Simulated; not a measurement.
# CaAlO: what a guessed cell relaxes into, part 3 of 3

Where does this trial cell of CaAlO go when cell and atoms are let free?

DFT PBE, scalar-relativistic, plane waves, PAW. Earlier steps stand in the parts before.

**5. Variant: accuracy medium, ecutwfc left out**

input.yaml

```yaml
crystal:
  lattice:
    - [3.4298353239, 0.0, 0.0]
    - [-1.7149176619, 2.9703245213, 0.0]
    - [0.0, 0.0, 11.0592182438]
  atoms:
    - { symbol: Ca, position: [0.0, 0.0, 0.0] }
    - { symbol: Ca, position: [0.0, 0.0, 0.5] }
    - { symbol: Al, position: [0.3333333333, 0.6666666667, 0.25] }
    - { symbol: Al, position: [0.6666666667, 0.3333333333, 0.75] }
    - { symbol: O, position: [0.3333333333, 0.6666666667, 0.75] }
    - { symbol: O, position: [0.6666666667, 0.3333333333, 0.25] }
kpoints:
  mp_grid: { grid: [12, 12, 6] }
hamiltonian:
  xc: pbe
scf:
  occupations: { method: gaussian, width: 0.1 }
output:
  forces: true
  eigenvalues: true
  stress: true
accuracy: medium
```

Started as:

```sh
> dft run input.yaml --threads 1 --pin off --max-ram 2560MiB --backend cpu --events-out ev --progress --plain --runs-dir out
```

Log (excerpt; [...] marks lines left out):

```text
Warning: RAYON_NUM_THREADS=1 ignored (pool sized by the plan → 1); use --threads N
[...]
Pseudopotentials: kind: paw
Pseudopotential: Ca, paw, valence charge 10, recommended cutoff 420 eV (normal), Ca.paw
Pseudopotential: Al, paw, valence charge 3, recommended cutoff 420 eV (normal), Al.paw
Pseudopotential: O, paw, valence charge 6, recommended cutoff 420 eV (normal), O.paw
Functional definition: PBE
[...]
Crystal: 6 atoms, lattice volume = 112.668 Å³
[...]
  atom   3  Al     0.00000000     0.00000000    -0.00000000
  atom   4  Al    -0.00000000    -0.00000000     0.00000000
  atom   5  O      0.00000000     0.00000000     0.00000000
  atom   6  O     -0.00000000    -0.00000000    -0.00000000
[...]
--- Stress (GPa, compression-positive) ---
       -0.006200      -0.000000      -0.000000
       -0.000000      -0.006200      -0.000000
       -0.000000      -0.000000       0.032291
  P = ⅓ Tr σ = 0.0066 GPa (0.066 kbar)
--- Band table (eV; the first three rows and the last of 76) ---
[... band rows left out ...]
[...]
```

It took 23 s on 1 thread of Intel Xeon at 2.50GHz (Skylake/Cascade Lake), shared host; peak memory 0.47 GiB.

| run | ending | energy change | pressure (GPa) | gap (eV) | force (eV/Å) | cycles | time |
| --- | --- | --- | --- | --- | --- | --- | --- |
| step 4 | converged | 0 | 0.0 | 0.00 | 0.00 | - | 10 min |
| variant | converged | 0.0 meV/atom | 0.0 | 0.00 | 0.00 | 6 | 23 s |

The changed input (accuracy level) leaves the energy the same to the digits printed.

**6. Second relaxation, mesh chosen anew**

input.yaml

```yaml
crystal:
  lattice:
    - [3.4298353239, 0.0, 0.0]
    - [-1.7149176619, 2.9703245213, 0.0]
    - [0.0, 0.0, 11.0592182438]
  atoms:
    - { symbol: Ca, position: [0.0, 0.0, 0.0] }
    - { symbol: Ca, position: [0.0, 0.0, 0.5] }
    - { symbol: Al, position: [0.3333333333, 0.6666666667, 0.25] }
    - { symbol: Al, position: [0.6666666667, 0.3333333333, 0.75] }
    - { symbol: O, position: [0.3333333333, 0.6666666667, 0.75] }
    - { symbol: O, position: [0.6666666667, 0.3333333333, 0.25] }
basis:
  ecutwfc: 420
kpoints:
  mp_grid: { grid: [12, 12, 4] }
hamiltonian:
  xc: pbe
scf:
  occupations: { method: gaussian, width: 0.1 }
output:
  forces: true
  stress: true
  eigenvalues: true
relax:
  adjacent_minimum: "off"
  f_tol: 0.01
  max_steps: 80
  cell: { stress_tol: 0.05 }
```

Started as:

```sh
> dft run input.yaml --threads 1 --pin off --max-ram 2560MiB --backend cpu --events-out ev --progress --plain --runs-dir out
```

Log (excerpt; [...] marks lines left out):

```text
Warning: RAYON_NUM_THREADS=1 ignored (pool sized by the plan → 1); use --threads N
[...]
[... 5 set-up lines as earlier in the session ...]
[...]
Crystal: 6 atoms, lattice volume = 112.668 Å³
[...]
    - [3.4298353239031014, -2.8867578707563866e-11, 0.0]
    - [-1.7149176619265507, 2.9703245213117477, 0.0]
    - [0.0, 0.0, 11.0592182438]
  atoms:
    - { symbol: Ca, position: [0.0, 0.0, 0.0] }
    - { symbol: Ca, position: [0.0, 0.0, 0.5] }
    - { symbol: Al, position: [0.33333333333333337, 0.6666666666666666, 0.25] }
    - { symbol: Al, position: [0.6666666666666667, 0.3333333333333333, 0.75] }
    - { symbol: O, position: [0.33333333333333337, 0.6666666666666666, 0.75] }
    - { symbol: O, position: [0.6666666666666667, 0.3333333333333333, 0.25] }
```

Run time: 40 s. Hardware: 1 thread of Intel Xeon at 2.50GHz (Skylake/Cascade Lake), shared host; peak memory 0.46 GiB.

The steps of the relaxation:

```csv
step,energy from step 1 (eV/cell),largest force component (eV/Å),pressure (GPa),volume (Å³)
1,0.0000,0.0000,0.00,112.67
2,0.0000,0.0000,0.00,112.67
```

Step 1 is the start. Step 2 repeats the geometry before it on a plane-wave basis chosen anew for that cell, so its energy need not be comparable with the rows above.

|  | before | after | change |
| --- | --- | --- | --- |
| a (Å) | 3.430 | 3.430 | 0.0 % |
| b (Å) | 3.430 | 3.430 | 0.0 % |
| c (Å) | 11.059 | 11.059 | 0.0 % |
| volume (Å³/atom) | 18.78 | 18.78 | 0.0 % |
| shortest distance (Å) | 1.980 | 1.980 | 0.0 % |
| space group (0.01 Å) | P6_3/mmc | P6_3/mmc | same |

Forces and stress were held to the start's 24 operations: a distortion of lower symmetry was not tested.

**7. Outcome**

This closing draws on all 3 parts. Changes of volume or cell count from the first structure of part 1.

```
                                                              quantity                                                                        value
                                symmetry at the end (tolerance 0.05 Å)                                               space group P6_3/mmc (No. 194)
                                                     conventional cell  a = 3.430 Å, b = 3.430 Å, c = 11.059 Å, α = 90.00°, β = 90.00°, γ = 120.00°
                                                                volume                                                                18.78 Å³/atom
energy over the elements (uncorrected; H, N, O, F and Cl as molecules)                                                                -0.98 eV/atom
                                                       gap on the mesh                                                                 none (metal)
```

**Reading.** The space group P6_3/mmc (No. 194) is kept, and the volume per atom grows by 10.2 % from the first guess. It lies below the elements, which doesn't yet make it stable: competing phases were not computed in this session. No finished test with a distortion of lower symmetry is shown, so the end may be a saddle point. Some metallic runs here have no spin polarisation while others do; where cell and settings agree, the difference is what magnetism gains. Other magnetic orders were not searched.
